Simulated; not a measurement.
# KTaO3 (Pm-3m): dielectric-dependent hybrid calculation, by script

The task is a dielectric-dependent hybrid calculation, for KTaO3 (Pm-3m).

All numbers are computed with an electronic-structure code through its Python package. The levels of theory stand in the script.

**Experimental background.**

Potassium tantalate is a framework of corner-sharing TaO₆ octahedra, with partly covalent Ta–O bonds and K⁺ in the cavities, and its cubic cell has a reported edge of 3.989 Å, a value quoted from earlier work [1]. The stiffness of this framework appears in the elastic constants from earlier Brillouin scattering: C₁₁ = 4.344 ± 0.049, C₁₂ = 1.027 ± 0.038 and C₄₄ = 0.990 ± 0.020, in 10¹¹ N/m² [2].

Against the oxygen cage, the polar transverse optic mode is soft. Inelastic neutron scattering on single crystals gives 2.6 meV near the zone centre at 10 K [3], and a squared frequency that saturates at about 6 meV² below 10 K [2], or about 2.4 meV. Zero-point motion and anharmonicity stiffen this mode, so a static harmonic calculation can place it too low or even make it unstable.

The same softness makes the permittivity large: about 4000 at 10 K in an oxygen-annealed ceramic made from powder with 2 mol% K excess [4], and about 5700 at low temperature for a (111) substrate under EuO [5]. The latter is derived from carrier density against gate voltage, in a parallel-plate approximation, and is higher than capacitance measurements on single crystals usually give (roughly 4000 to 4500). In the ceramics, larger grains are argued to raise the permittivity [4].

Calorimetry on crushed ceramics gives a specific heat rising from about 400 J/(K kg) at 300 K to about 500 J/(K kg) at 1000 K, within 10% [4].

Room-temperature photoluminescence of a pristine crystal peaks at 3.5 eV, assigned to near-band-edge emission [1]; this is an emission energy, not an absorption threshold.

Sources

[1] "Oxygen vacancy induced electronic structure modification of KTaO$_3$" (2020, arXiv:2005.13281)
[2] "Low energy phonon spectrum and its parameterization in pure KTaO3 under 80 K" (2000, arXiv:cond-mat/0009009)
[3] "The Broad Brillouin Doublet and CP of Ktao_3 : Second Sound vs. Two-Phonon Difference Scattering" (2000, arXiv:cond-mat/0009011)
[4] "Dense and single-phase KTaO$_{3}$ ceramics obtained by spark plasma sintering" (2023, arXiv:2308.14403)
[5] "Tunable superconductivity and its origin at KTaO3 interfaces" (2023, doi:10.1038/s41467-023-36309-2)

This is context; the session makes no direct comparison.

## (1) The system

It takes space group Pm-3m (No. 221, cubic). The conventional cell has a = 3.988 Å, b = 3.988 Å, c = 3.988 Å, α = 90.00°, β = 90.00°, γ = 90.00°. K (site symmetry m-3m) is surrounded by 12 O at 2.82 Å. Ta (site symmetry m-3m) has 6 O at 1.99 Å as nearest neighbours. O (site symmetry 4/mmm) is surrounded by 2 Ta at 1.99 Å and 4 K at 2.82 Å.

No structure file is read: the coordinates are typed or built in the script.

## (2) The code

Contents of ddh_ktao3.py:

```python
# -*- coding: utf-8 -*-
'''Dielectric-dependent hybrid for KTaO3.'''

import dft as az
import numpy as np


def count_gap(report):
    # lowest empty less highest filled band, counting bands; zero where they overlap
    return max(report.get('gap_by_band_count_ev') or 0.0, 0.0)

cell = (
    az.Lattice.from_parameters(3.9883, 3.9883, 3.9883, alpha=90.0, beta=90.0, gamma=90.0)
    .atom('K', [0.5, 0.5, 0.5])
    .atom('Ta', [0.0, 0.0, 0.0])
    .atom('O', [0.5, 0.0, 0.0])
    .atom('O', [0.0, 0.5, 0.0])
    .atom('O', [0.0, 0.0, 0.5])
)

calculation = (
    cell.calculation()
    .basis(41 * az.Ry)
    .kpoints(3, 3, 3)
    .occupations('fixed')
    .band_table()
)
semilocal = calculation.functional('pbe').run(threads=1).report
hybrid = calculation.functional(exchange='pbe', correlation='pbe', exact_fraction='inverse_dielectric').run(threads=1).report
alpha = hybrid['hybrid']['exact_exchange_fraction']
print(f'fraction of exact exchange {alpha:.4f}, so eps_inf = {1 / alpha:.2f} on this mesh')
print(f'gap by band count: {count_gap(semilocal):.3f} eV semilocal, {count_gap(hybrid):.3f} eV hybrid')
```

## (3) The calls as engine input

The package turns the script's settings into the engine's input (first run):

```yaml
crystal:
  lattice:
    a: 3.9883
    b: 3.9883
    c: 3.9883
    alpha: 90.0
    beta: 90.0
    gamma: 90.0
  atoms:
    - { symbol: K, position: [0.5, 0.5, 0.5] }
    - { symbol: Ta, position: [0.0, 0.0, 0.0] }
    - { symbol: O, position: [0.5, 0.0, 0.0] }
    - { symbol: O, position: [0.0, 0.5, 0.0] }
    - { symbol: O, position: [0.0, 0.0, 0.5] }
basis:
  ecutwfc: 557.833418042754
kpoints:
  mp_grid:
    grid: [3, 3, 3]
hamiltonian:
  xc: pbe
scf:
  occupations:
    method: fixed
output:
  eigenvalues: true
```

## (4) Running it

Run with:

```sh
$ python ddh_ktao3.py
```

The program printed:

```text
fraction of exact exchange 0.1870, so eps_inf = 5.35 on this mesh
gap by band count: 2.437 eV semilocal, 4.028 eV hybrid
```

Run time: 50 s. Hardware: 1 thread of Arm Neoverse V1, shared host; peak memory 0.97 GiB.

## (5) What changed from run to run

The engine's inputs for the other runs:

Run 2, against run 1:

```diff
@@ -21 +21,5 @@
-  xc: pbe
+  xc:
+    exchange: pbe
+    correlation: pbe
+    exx:
+      coeff: inverse_dielectric
```

## (6) Run by run

From the records of these 2 runs:

```csv
run,functional,hamiltonian.xc.exchange,hamiltonian.xc.correlation,energy (eV/atom),gap on the mesh (eV),SCF cycles,CPU time (s)
1,pbe,not set,not set,-2635.6155,2.44,6,0.66
2,not set,pbe,pbe,-2635.4674,4.03,11,46
```

Totals hang on functional and potentials, so only runs at one level compare.

## (7) Outcome

```
       quantity                                                          value
  runs compared                                                              2
gap on the mesh  2.44 (pbe) to 4.03 eV (the functional composed in the script)
```

The fraction is 0.1870, one over a dielectric constant of 5.35 on this mesh. It opens the gap from 2.437 to 4.028 eV, by 1.59 eV. Caveats:
- The run is spin-unpolarised.
- A mesh with odd divisions misses the zone boundary, so a gap read on it is an upper bound on this functional's gap.
- The k-point mesh is coarse, so energy and stress aren't converged.
- The starting cell is as deposited in a crystallographic database.
- Gaps and levels are Kohn-Sham values on a finite set of k-points, without spin-orbit coupling.
- The dielectric constant and the gaps are those of a coarse mesh. Spin-orbit coupling is left out, which matters for heavy elements.
